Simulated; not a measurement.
# F (C2/m): how far a G0W0 gap depends on its settings, part 3 of 4

Plane waves.

## Step 6: Starting from LDA

The input, input.yaml:

```yaml
crystal:
  lattice:
    - [2.6007529824, -1.491677731, -0.0064268155]
    - [2.6007529824, 1.491677731, -0.0064268155]
    - [-2.078767434, 0.0, 6.7791881391]
  atoms:
    - { symbol: F, position: [0.5054012324, 0.5054012324, 0.4025726081] }
    - { symbol: F, position: [0.0852601561, 0.0852601561, 0.0971313427] }
    - { symbol: F, position: [0.4945987676, 0.4945987676, 0.5974273919] }
    - { symbol: F, position: [0.9147398439, 0.9147398439, 0.9028686573] }
kpoints:
  mp_grid: { grid: [6, 6, 2] }
hamiltonian:
  xc: lda
scf:
  occupations: { method: fixed }
gw:
  n_empty_bands: 197
  ecut_chi: 140
  qp_bands: [v2, c2]
  qp_kpoints: band_edges
  screening: { model: contour_deformation }
```

Launch:

```console
> dft run input.yaml --threads 2 --pin off --max-ram 3686MiB --backend cpu --events-out ev --progress --plain --runs-dir out
```

What it wrote (excerpt; [...] marks lines left out):

```text
Warning: RAYON_NUM_THREADS=2 ignored (pool sized by the plan → 2); use --threads N
[...]
Pseudopotentials: kind: paw
Pseudopotential: F, paw, valence charge 7, recommended cutoff 420 eV (normal), F.paw
Functional definition: SPW92
[...]
Crystal: 4 atoms, lattice volume = 52.560 Å³
Basis set: ecut = 420 eV, 997 PW (Γ)
Bands: 18, of which v1, the nominal top of the filled ones, is band 14 counted from 1 (13 counted from 0)
Symmetry: 4 space group operations
[...]
    24    15      0.7270   -17.2783    -5.3351   -25.4172  0.7305     4.2514     3.5308  root ?
    24    16      0.8598   -17.5130    -5.4806   -25.7603  0.7251     4.4038     3.6265  root ?
    25    13     -2.5879   -34.0912     6.6397   -25.3739  0.7352    -5.0620    -4.6654  root ?
    25    14     -2.5310   -34.0408     6.6100   -25.3630  0.7342    -4.9802    -4.5988  root ?
    25    15      0.8217   -17.7173    -5.3257   -25.7920  0.7260     4.3154     3.5707  root ?
    25    16      0.8799   -17.8007    -5.2886   -25.8196  0.7252     4.3450     3.6101  root ?
```

Run time: 92 s. Hardware: 2 threads of Intel Xeon Platinum 8375C at 2.90GHz (Ice Lake), shared host; peak memory 0.57 GiB.

The quasiparticle solution at a band edge is in doubt, so no gap is taken from this run.

## Step 7: Starting from PBE

Edit input.yaml of step 6 so:

```diff
@@ -13,3 +13,3 @@
 hamiltonian:
-  xc: lda
+  xc: pbe
 scf:
```

Launch:

```console
> dft run input.yaml --threads 2 --pin off --max-ram 3686MiB --backend cpu --events-out ev --progress --plain --runs-dir out
```

What it wrote (excerpt; [...] marks lines left out):

```text
Warning: RAYON_NUM_THREADS=2 ignored (pool sized by the plan → 2); use --threads N
[...]
Pseudopotentials: kind: paw
Pseudopotential: F, paw, valence charge 7, recommended cutoff 420 eV (normal), F.paw
Functional definition: PBE
[...]
Crystal: 4 atoms, lattice volume = 52.560 Å³
Basis set: ecut = 420 eV, 997 PW (Γ)
Bands: 18, of which v1, the nominal top of the filled ones, is band 14 counted from 1 (13 counted from 0)
Symmetry: 4 space group operations
[...]
    24    15      1.2739   -17.2523    -4.9444   -25.1351  0.7515     4.8492     4.2124  root ?
    24    16      1.4050   -17.4871    -5.0841   -25.4841  0.7468     5.0127     4.3178  root ?
    25    13     -2.2875   -34.1988     6.5068   -25.4042  0.7533    -4.9856    -4.5752  root ?
    25    14     -2.2345   -34.1534     6.4813   -25.3930  0.7526    -4.9112    -4.5136  root ?
    25    15      1.3632   -17.6470    -4.9563   -25.4984  0.7477     4.9274     4.2582  root ?
    25    16      1.4170   -17.7263    -4.9293   -25.5268  0.7471     4.9551     4.2882  root ?
```

Wall time 92 s (2 threads of Intel Xeon Platinum 8375C at 2.90GHz (Ice Lake), shared host); peak memory 0.57 GiB.

The quasiparticle solution at a band edge is in doubt, so no gap is taken from this run.

## Step 8: A plasmon pole in place of the full frequency dependence

Edit input.yaml of step 7 so:

```diff
@@ -13,3 +13,3 @@
 hamiltonian:
-  xc: pbe
+  xc: r2scan
 scf:
@@ -21,2 +21,2 @@
   qp_kpoints: band_edges
-  screening: { model: contour_deformation }
+  screening: { model: godby_needs }
```

Launch:

```console
> dft run input.yaml --threads 2 --pin off --max-ram 3686MiB --backend cpu --events-out ev --progress --plain --runs-dir out
```

What it wrote:

```text
Warning: RAYON_NUM_THREADS=2 ignored (pool sized by the plan → 2); use --threads N
Engine: dft, x86_64-unknown-linux-gnu
Pseudopotentials: kind: paw
Pseudopotential: F, paw, valence charge 7, recommended cutoff 500 eV (meta_gga), F.paw
Functional definition: r2SCAN
  parameter k0 = 0.174
  parameter k1 = 0.065
  parameter a1 = 4.9479
  exchange = r2scan_x(k0 = k0, k1 = k1, a1 = a1)
  correlation = r2scan_c
Crystal: 4 atoms, lattice volume = 52.560 Å³
Basis set: ecut = 500 eV, 1353 PW (Γ), exchange–correlation on 96×96×216 points (64 copies of the dense FFT grid, shifted against one another)
Bands: 18, of which v1, the nominal top of the filled ones, is band 14 counted from 1 (13 counted from 0)
Symmetry: 4 space group operations
Space group: C2/m (ITA 12), of the structure as read, at distance tolerance 3.7e-5 Å
k-points: 26 of 72
Non-local potential: F, projectors of the file, l = 0: 2, l = 1: 2, l = 2: 1
PAW form: soft (Blöchl's): semilocal exchange-correlation on the pseudo side does not see the compensation charge
PAW frozen core: F, regenerated for the run's functional (the file was generated under x = pbe(κ = 0.804, μ = 0.2195149727645171), c = pbe(β = 0.06672455060314922))
PAW one-centre angular grid: F, 302 points (default); XC on 160 Gauss nodes
Initial density: superposition of atomic densities (neutral atoms: chi_scale 0, normalization atom), corrected by the library's trained network
Initial wavefunctions: pseudopotential atomic-orbital guess
Functional: x = r2scan, c = r2scan; τ floored in thin density (d = 2e-4 eV/Å³)
SCF iter   1: F=—  HF=-3227.575577 eV  |F-HF|=—  |Δ(HF+E_count)|=         —  Δρ=5.69e-3  dr2=6.15e-3  dr2_τ=2.33e-1  ethr=1.77e-3  ⟨swp⟩=5.0  Hψ=1948  notcnv=0  defer=52
preconditioner: auto → none  [insulator: Δε(μ)=3.495 eV  Ē_g=18.292 eV  n_scr=6 (ndim 8)  ℏωp=27.1 eV  f_vac=0.189  ε∞_Penn≈3.2]
SCF iter   2: F=—  HF=-3227.595697 eV  |F-HF|=—  |Δ(HF+E_count)|=   2.01e-2  Δρ=3.00e-3  dr2=8.59e-4  dr2_τ=4.37e-4  ethr=2.20e-5  ⟨swp⟩=2.0  Hψ=1093  notcnv=0  defer=52
SCF iter   3: F=—  HF=-3227.596513 eV  |F-HF|=—  |Δ(HF+E_count)|=   8.16e-4  Δρ=9.41e-4  dr2=1.25e-4  dr2_τ=5.06e-5  ethr=3.07e-6  ⟨swp⟩=2.3  Hψ=776  notcnv=0  defer=52
SCF iter   4: F=—  HF=-3227.596640 eV  |F-HF|=—  |Δ(HF+E_count)|=   1.27e-4  Δρ=7.18e-5  dr2=1.16e-6  dr2_τ=4.76e-7  ethr=4.46e-7  ⟨swp⟩=2.0  Hψ=876  notcnv=0  defer=52
iter 5 did not close the SCF: its close was put off for the readings that it lacked (scf_convergence_deferred on its scf_iter line)
SCF iter   5: F=-3227.596640 eV  HF=-3227.596640 eV  |F-HF|=3.26e-8  |Δ(HF+E_count)|=   6.16e-7  Δρ=2.29e-5  dr2=8.62e-8  dr2_τ=2.58e-8  ethr=4.13e-9  ⟨swp⟩=2.2  Hψ=785  notcnv=0
SCF iter   6: F=-3227.596640 eV  HF=-3227.596640 eV  |F-HF|=8.85e-9  |Δ(HF+E_count)|=   5.48e-8  Δρ=7.07e-6  dr2=7.68e-9  dr2_τ=3.18e-9  ethr=3.08e-10  ⟨swp⟩=3.0  Hψ=1860  notcnv=0
SCF 1 converged in 6 iterations: F = -3227.596640 eV  dr2 = 7.68e-9
NSCF: frozen V_eff on 26 k-points
G₀W₀ screening: q 1/26
G₀W₀ screening: q 2/26 (q-point 3)
G₀W₀ screening: q 3/26 (q-point 4)
G₀W₀ screening: q 4/26 (q-point 5)
G₀W₀ screening: q 5/26 (q-point 6)
G₀W₀ screening: q 6/26 (q-point 11)
G₀W₀ screening: q 7/26 (q-point 12)
G₀W₀ screening: q 8/26 (q-point 13)
G₀W₀ screening: q 9/26 (q-point 14)
G₀W₀ screening: q 10/26 (q-point 15)
G₀W₀ screening: q 11/26 (q-point 16)
G₀W₀ screening: q 12/26 (q-point 21)
G₀W₀ screening: q 13/26 (q-point 22)
G₀W₀ screening: q 14/26 (q-point 7)
G₀W₀ screening: q 15/26 (q-point 8)
G₀W₀ screening: q 16/26 (q-point 9)
G₀W₀ screening: q 17/26 (q-point 10)
G₀W₀ screening: q 18/26 (q-point 17)
G₀W₀ screening: q 19/26 (q-point 18)
G₀W₀ screening: q 20/26 (q-point 19)
G₀W₀ screening: q 21/26 (q-point 20)
G₀W₀ screening: q 22/26 (q-point 23)
G₀W₀ screening: q 23/26 (q-point 24)
G₀W₀ screening: q 24/26 (q-point 2)
G₀W₀ screening: q 25/26
G₀W₀ screening: q 26/26
G₀W₀ self-energy: k 1/26
G₀W₀ self-energy: k 2/26
G₀W₀ self-energy: k 3/26
G₀W₀ self-energy: k 4/26
G₀W₀ self-energy: k 5/26
G₀W₀ self-energy: k 6/26
G₀W₀ self-energy: k 7/26
G₀W₀ self-energy: k 8/26
G₀W₀ self-energy: k 9/26
G₀W₀ self-energy: k 10/26
G₀W₀ self-energy: k 11/26
G₀W₀ self-energy: k 12/26
G₀W₀ self-energy: k 13/26
G₀W₀ self-energy: k 14/26
G₀W₀ self-energy: k 15/26
G₀W₀ self-energy: k 16/26
G₀W₀ self-energy: k 17/26
G₀W₀ self-energy: k 18/26
G₀W₀ self-energy: k 19/26
G₀W₀ self-energy: k 20/26
G₀W₀ self-energy: k 21/26
G₀W₀ self-energy: k 22/26
G₀W₀ self-energy: k 23/26
G₀W₀ self-energy: k 24/26
G₀W₀ self-energy: k 25/26
G₀W₀ self-energy: k 26/26
NSCF: frozen V_eff on 1 k-points
NSCF: frozen V_eff on 1 k-points
NSCF: frozen V_eff on 1 k-points
SCF converged after 6 iterations
Free energy (F): -3227.596640 eV
Harris-Foulkes:  -3227.596640 eV  (|F-HF|=8.85e-9)
Internal energy: -3227.596640 eV  (E = F + TS)
E sigma→0 (E₀):  -3227.596640 eV
Fermi energy:    -2.795922 eV
--- Per-component energies (eV) ---
  E_band       = -323.612958
  E_kinetic    = 813.762172
  E_local      = -2609.397196  (includes V_loc(G=0)·N_el)
  E_nonlocal   = 291.805736
  E_hartree    = 935.344350
  E_xc         = -309.579265
  E_vxc        = -455.354667  (∫ρ·V_xc dr)
  E_paw        = -806.335514  (= ΣΔE_a)
  E_vpaw       = -269.522953  (= ΣTr[D̂ρ^β])
  E_aug_tail   = 0.004131  (compensation charges beyond the density's cutoff)
  E_vtau       = 34.399336  (kinetic-family band-sum trace: ∫τ·v_τ [+ j·A + Jᵃ·Aᵃ] dr)
  E_ewald      = -1543.075488
  E_core_change = -0.125566  (= ΣΔE_core)
  E_smearing   = -0.000000  (= −TS)
  E_closure    = -0.000000  (closes the sum)
  Σ components = -3227.596640   (vs F -3227.596640, Δ=0.00e0)
--- Band table (eV; the first three rows and the last of 26) ---
  k-point 0: bands = ["-29.3233", "-29.1370", "-22.8087", "-22.2937", "-9.7564", "-8.5908", "-6.3014", "-6.2832", "-6.2104", "-6.1802", "-3.2157", "-3.0387", "-2.9854", "-2.8550", "0.7346", "2.1048", "7.9790", "10.2508"]
  k-point 1: bands = ["-29.2701", "-29.1945", "-22.5780", "-22.5293", "-9.2307", "-9.1785", "-6.2602", "-6.2599", "-6.2052", "-6.1992", "-3.1714", "-3.1184", "-2.9367", "-2.9021", "1.3843", "1.4340", "8.8539", "8.8840"]
  k-point 2: bands = ["-29.2675", "-29.1015", "-22.7429", "-22.2977", "-9.6736", "-8.6530", "-6.6358", "-6.5472", "-6.3525", "-6.2691", "-3.2237", "-3.1209", "-3.1050", "-3.0151", "0.8936", "2.0383", "8.8426", "11.0440"]
  k-point 25: bands = ["-29.0685", "-28.9896", "-22.4926", "-22.4500", "-9.2443", "-9.2141", "-7.4638", "-7.4180", "-6.5699", "-6.5197", "-3.5839", "-3.4992", "-3.0115", "-2.9706", "1.5211", "1.5588", "12.8778", "13.1598"]
--- G₀W₀: ω_p = 27.1025 eV, 72 q-points, 197 empty bands' worth ---
  eigenvalues of the whole cell's RPA ε∞ on this k-mesh (on a slab, of 1 + 4πα/V) = 1.5238, 1.5975, 2.2103; static W/v taken at q = 0 is 0.558843
  GN-PPA: 1073904/2810683 pairs with Re ω̃² < 0 across q-mesh
  gw.qp_kpoints: band_edges: 26 of 26 stored k-points solved, in 1 pass; an edge of the gap read off the rows below is read off those points alone
  `?` marks the rows in doubt; gw_qp.tsv's column doubts and the gw_qp event give each row's grounds
    ik  band        ε_KS         Σx   Σc(E_QP)       V_xc       Z   E_QP_lin       E_QP  E_QP is
     0    13     -2.9854   -34.3041     5.5691   -26.2745  0.8310    -5.4746    -5.4460  root
     0    14     -2.8550   -34.4236     5.5556   -26.4447  0.8310    -5.3047    -5.2784  root
     0    15      0.7346   -16.2243    -3.3185   -23.4680  0.8456     4.7064     4.6598  root
     0    16      2.1048   -17.6933    -3.9241   -26.0776  0.8301     6.6146     6.5649  root
     1    13     -2.9367   -34.3904     5.5699   -26.3721  0.8313    -5.4142    -5.3850  root
     1    14     -2.9021   -34.3429     5.5558   -26.3510  0.8307    -5.3644    -5.3383  root
     1    15      1.3843   -16.8332    -3.5690   -24.5667  0.8397     5.5863     5.5489  root
     1    16      1.4340   -16.9277    -3.5635   -24.6298  0.8392     5.6188     5.5726  root
     2    13     -3.1050   -33.9073     5.5075   -25.9364  0.8314    -5.5965    -5.5685  root
     2    14     -3.0151   -34.1076     5.5288   -26.1256  0.8312    -5.4947    -5.4682  root
     2    15      0.8936   -16.5797    -3.3314   -23.8927  0.8436     4.9177     4.8752  root
     2    16      2.0383   -17.6498    -3.8787   -25.9673  0.8318     6.5268     6.4770  root
     3    13     -3.0451   -34.0548     5.5281   -26.0581  0.8312    -5.5385    -5.5137  root
     3    14     -2.9647   -34.2711     5.5561   -26.2661  0.8311    -5.4417    -5.4136  root
     3    15      1.3075   -16.8979    -3.5355   -24.5669  0.8398     5.4927     5.4410  root
     3    16      1.6034   -17.1677    -3.6421   -25.0551  0.8368     5.8867     5.8486  root
     4    13     -3.1950   -33.9312     5.5404   -25.9174  0.8306    -5.6975    -5.6683  root
     4    14     -3.1093   -33.9862     5.5357   -25.9749  0.8309    -5.6119    -5.5850  root
     4    15      1.2361   -17.0906    -3.4459   -24.6588  0.8397     5.4019     5.3585  root
     4    16      1.8557   -17.5462    -3.7675   -25.6871  0.8336     6.2745     6.2292  root
     5    13     -3.2463   -33.7781     5.5053   -25.7964  0.8309    -5.7522    -5.7227  root
     5    14     -2.9703   -34.2331     5.5504   -26.2367  0.8308    -5.4433    -5.4162  root
     5    15      1.2860   -16.9913    -3.5372   -24.6984  0.8392     5.5068     5.4559  root
     5    16      1.7640   -17.3928    -3.7275   -25.4538  0.8346     6.1401     6.0975  root
     6    13     -3.2113   -33.8752     5.5265   -25.8797  0.8307    -5.7092    -5.6804  root
     6    14     -3.1453   -33.9333     5.5431   -25.8985  0.8308    -5.6634    -5.6370  root
     6    15      1.5508   -17.3230    -3.6136   -25.2191  0.8365     5.8693     5.8333  root
     6    16      1.6097   -17.4392    -3.6115   -25.3093  0.8360     5.9141     5.8683  root
     7    13     -3.2818   -33.7405     5.5103   -25.7434  0.8307    -5.7980    -5.7686  root
     7    14     -2.9727   -34.2249     5.5505   -26.2278  0.8307    -5.4466    -5.4193  root
     7    15      1.2840   -17.0081    -3.5466   -24.7456  0.8390     5.5247     5.4749  root
     7    16      1.8196   -17.4489    -3.7603   -25.5731  0.8341     6.2287     6.1835  root
     8    13     -3.0368   -34.2112     5.5635   -26.1749  0.8310    -5.5369    -5.5097  root
     8    14     -2.8387   -34.4569     5.5582   -26.4773  0.8310    -5.2862    -5.2600  root
     8    15      0.9301   -16.5645    -3.3398   -23.8854  0.8435     4.9535     4.9112  root
     8    16      1.9701   -17.5969    -3.8363   -25.8480  0.8327     6.4316     6.3850  root
     9    13     -2.9983   -34.2463     5.5588   -26.2273  0.8312    -5.4862    -5.4584  root
     9    14     -2.8750   -34.4272     5.5637   -26.4295  0.8309    -5.3352    -5.3090  root
     9    15      1.1825   -16.7940    -3.4700   -24.3464  0.8411     5.3139     5.2647  root
     9    16      1.6987   -17.2428    -3.6935   -25.2217  0.8357     6.0244     5.9841  root
    10    13     -3.1665   -33.9490     5.5456   -25.9140  0.8310    -5.6851    -5.6558  root
    10    14     -2.9763   -34.1987     5.5410   -26.2051  0.8313    -5.4549    -5.4289  root
    10    15      1.1977   -16.9789    -3.4249   -24.4930  0.8404     5.3311     5.2868  root
    10    16      1.8128   -17.5091    -3.7478   -25.6184  0.8342     6.2191     6.1742  root
    11    13     -3.0491   -34.0650     5.5321   -26.0678  0.8311    -5.5396    -5.5141  root
    11    14     -2.9943   -34.2169     5.5506   -26.2111  0.8312    -5.4777    -5.4495  root
    11    15      1.2086   -16.9609    -3.4673   -24.5449  0.8402     5.3732     5.3252  root
    11    16      1.7769   -17.3867    -3.7337   -25.4574  0.8345     6.1562     6.1140  root
    12    13     -3.2133   -33.8653     5.5344   -25.8491  0.8310    -5.7269    -5.6952  root
    12    14     -3.1707   -33.8708     5.5302   -25.8473  0.8309    -5.6904    -5.6640  root
    12    15      1.5150   -17.2790    -3.5833   -25.1135  0.8371     5.8045     5.7662  root
    12    16      1.6065   -17.4006    -3.6344   -25.3150  0.8357     5.9301     5.8865  root
    13    13     -3.2996   -33.6380     5.5027   -25.6226  0.8315    -5.8429    -5.8122  root
    13    14     -3.0321   -34.0927     5.5349   -26.1048  0.8309    -5.5123    -5.4850  root
    13    15      1.3139   -17.1014    -3.5273   -24.8103  0.8387     5.5459     5.4954  root
    13    16      1.7816   -17.4451    -3.7321   -25.5260  0.8343     6.1742     6.1305  root
    14    13     -3.2528   -33.8232     5.5290   -25.8101  0.8306    -5.7659    -5.7369  root
    14    14     -3.1202   -33.9499     5.5296   -25.9474  0.8307    -5.6199    -5.5930  root
    14    15      1.3435   -17.1924    -3.5115   -24.9063  0.8383     5.5807     5.5460  root
    14    16      1.7993   -17.4915    -3.7347   -25.5770  0.8340     6.1942     6.1501  root
    15    13     -3.2684   -33.7025     5.4959   -25.7376  0.8310    -5.7671    -5.7374  root
    15    14     -3.0138   -34.1544     5.5475   -26.1521  0.8307    -5.4956    -5.4686  root
    15    15      1.4253   -17.1615    -3.5816   -24.9782  0.8377     5.7031     5.6604  root
    15    16      1.6994   -17.4080    -3.6844   -25.4076  0.8351     6.0565     6.0146  root
    16    13     -3.2124   -33.9185     5.5399   -25.9045  0.8304    -5.7142    -5.6865  root
    16    14     -3.0569   -34.0663     5.5305   -26.0806  0.8307    -5.5392    -5.5121  root
    16    15      1.0781   -16.9057    -3.4006   -24.3789  0.8412     5.1954     5.1506  root
    16    16      1.9807   -17.6166    -3.8434   -25.8783  0.8322     6.4475     6.3990  root
    17    13     -3.1894   -33.8553     5.5033   -25.9026  0.8306    -5.6664    -5.6387  root
    17    14     -2.9833   -34.2317     5.5566   -26.2224  0.8308    -5.4626    -5.4359  root
    17    15      1.4897   -17.1162    -3.6174   -24.9923  0.8375     5.7830     5.7484  root
    17    16      1.5537   -17.2745    -3.5902   -25.1060  0.8369     5.8267     5.7951  root
    18    13     -3.1445   -34.0169     5.5552   -25.9659  0.8311    -5.6683    -5.6401  root
    18    14     -2.8091   -34.5093     5.5619   -26.5285  0.8310    -5.2536    -5.2279  root
    18    15      1.2834   -16.9893    -3.4794   -24.6092  0.8396     5.4644     5.4239  root
    18    16      1.7046   -17.4213    -3.6890   -25.4455  0.8348     6.0745     6.0397  root
    19    13     -3.0346   -34.1830     5.5566   -26.1567  0.8313    -5.5318    -5.5043  root
    19    14     -2.9104   -34.3624     5.5619   -26.3581  0.8309    -5.3794    -5.3528  root
    19    15      1.2586   -17.1260    -3.4464   -24.6911  0.8395     5.4257     5.3773  root
    19    16      1.7469   -17.4098    -3.7041   -25.4456  0.8347     6.1179     6.0786  root
    20    13     -3.2611   -33.6759     5.5030   -25.6723  0.8310    -5.7910    -5.7617  root
    20    14     -2.9522   -34.2342     5.5436   -26.2407  0.8313    -5.4286    -5.4022  root
    20    15      1.4575   -17.1381    -3.5615   -24.9412  0.8377     5.7273     5.6991  root
    20    16      1.5823   -17.3296    -3.6432   -25.2601  0.8372     5.9206     5.8696  root
    21    13     -3.1053   -33.9692     5.5324   -25.9567  0.8312    -5.6116    -5.5853  root
    21    14     -3.0626   -34.0987     5.5461   -26.0800  0.8314    -5.5647    -5.5353  root
    21    15      1.4051   -17.2908    -3.5107   -24.9938  0.8379     5.6427     5.5974  root
    21    16      1.6790   -17.4388    -3.6482   -25.3948  0.8351     6.0229     5.9868  root
    22    13     -3.2534   -33.7042     5.5212   -25.6740  0.8318    -5.7958    -5.7625  root
    22    14     -3.2006   -33.7683     5.5070   -25.7754  0.8308    -5.7149    -5.6865  root
    22    15      1.4610   -17.2622    -3.5852   -25.1070  0.8371     5.7590     5.7206  root
    22    16      1.6536   -17.3363    -3.6604   -25.2971  0.8354     5.9935     5.9541  root
    23    13     -3.3310   -33.5381     5.4927   -25.5381  0.8315    -5.8681    -5.8383  root
    23    14     -3.0997   -33.9715     5.5285   -25.9734  0.8310    -5.5975    -5.5693  root
    23    15      1.5397   -17.2860    -3.6150   -25.1915  0.8367     5.8650     5.8302  root
    23    16      1.6002   -17.4482    -3.5834   -25.3027  0.8358     5.9012     5.8712  root
    24    13     -3.2003   -33.9157     5.5510   -25.8569  0.8312    -5.7371    -5.7081  root
    24    14     -2.7959   -34.5302     5.5629   -26.5488  0.8310    -5.2396    -5.2145  root
    24    15      1.4305   -17.0439    -3.5723   -24.8518  0.8381     5.6989     5.6660  root
    24    16      1.5655   -17.2885    -3.6322   -25.2162  0.8376     5.9036     5.8610  root ?
    25    13     -3.0115   -34.2580     5.5636   -26.2258  0.8316    -5.5080    -5.4801  root
    25    14     -2.9706   -34.2199     5.5527   -26.2147  0.8307    -5.4497    -5.4232  root
    25    15      1.5211   -17.3726    -3.5567   -25.1944  0.8369     5.8153     5.7861  root
    25    16      1.5588   -17.4436    -3.5368   -25.2237  0.8359     5.8279     5.8022  root
```

Run time: 2.9 min. Hardware: 2 threads of Intel Xeon Platinum 8375C at 2.90GHz (Ice Lake), shared host; peak memory 0.81 GiB.

On its 6×6×2 mesh the gap goes from 3.53 eV (r2SCAN) to 9.87 eV, a shift of +6.34 eV, with 197 empty bands and a screening cutoff of 140 eV. The renormalisation factors Z of the two edge bands lie between 0.83 and 0.85.

## Step 9: A finer mesh, 8×8×4

Edit input.yaml of step 8 so:

```diff
@@ -11,3 +11,3 @@
 kpoints:
-  mp_grid: { grid: [6, 6, 2] }
+  mp_grid: { grid: [8, 8, 4] }
 hamiltonian:
@@ -17,6 +17,6 @@
 gw:
-  n_empty_bands: 197
-  ecut_chi: 140
+  n_empty_bands: 85
+  ecut_chi: 80
   qp_bands: [v2, c2]
   qp_kpoints: band_edges
-  screening: { model: godby_needs }
+  screening: { model: contour_deformation }
```

Launch:

```console
> dft run input.yaml --threads 2 --pin off --max-ram 3686MiB --backend cpu --events-out ev --progress --plain --runs-dir out
```

What it wrote (excerpt; [...] marks lines left out):

```text
Warning: RAYON_NUM_THREADS=2 ignored (pool sized by the plan → 2); use --threads N
[...]
Pseudopotentials: kind: paw
Pseudopotential: F, paw, valence charge 7, recommended cutoff 500 eV (meta_gga), F.paw
Functional definition: r2SCAN
[...]
Crystal: 4 atoms, lattice volume = 52.560 Å³
Basis set: ecut = 500 eV, 1353 PW (Γ), exchange–correlation on 96×96×216 points (64 copies of the dense FFT grid, shifted against one another)
[...]
    76    15      1.4696   -17.2111    -4.2482   -24.9949  0.8081     5.7839     5.0052  root ?
    76    16      1.5687   -17.3906    -4.3264   -25.2500  0.8057     5.9183     5.1017  root ?
    77    13     -3.0115   -34.2534     5.6669   -26.2258  0.8020    -5.5335    -5.3721  root ?
    77    14     -2.9707   -34.2154     5.6506   -26.2147  0.8020    -5.4795    -5.3208  root ?
    77    15      1.5212   -17.3841    -4.2724   -25.1943  0.8065     5.8534     5.0590  root ?
    77    16      1.5587   -17.4528    -4.2524   -25.2238  0.8063     5.8693     5.0773  root ?
```

It took 6.2 min on 2 threads of Intel Xeon Platinum 8375C at 2.90GHz (Ice Lake), shared host; peak memory 0.73 GiB.

The quasiparticle solution at a band edge is in doubt, so no gap is taken from this run.

(Continued in part 4 of 4.)
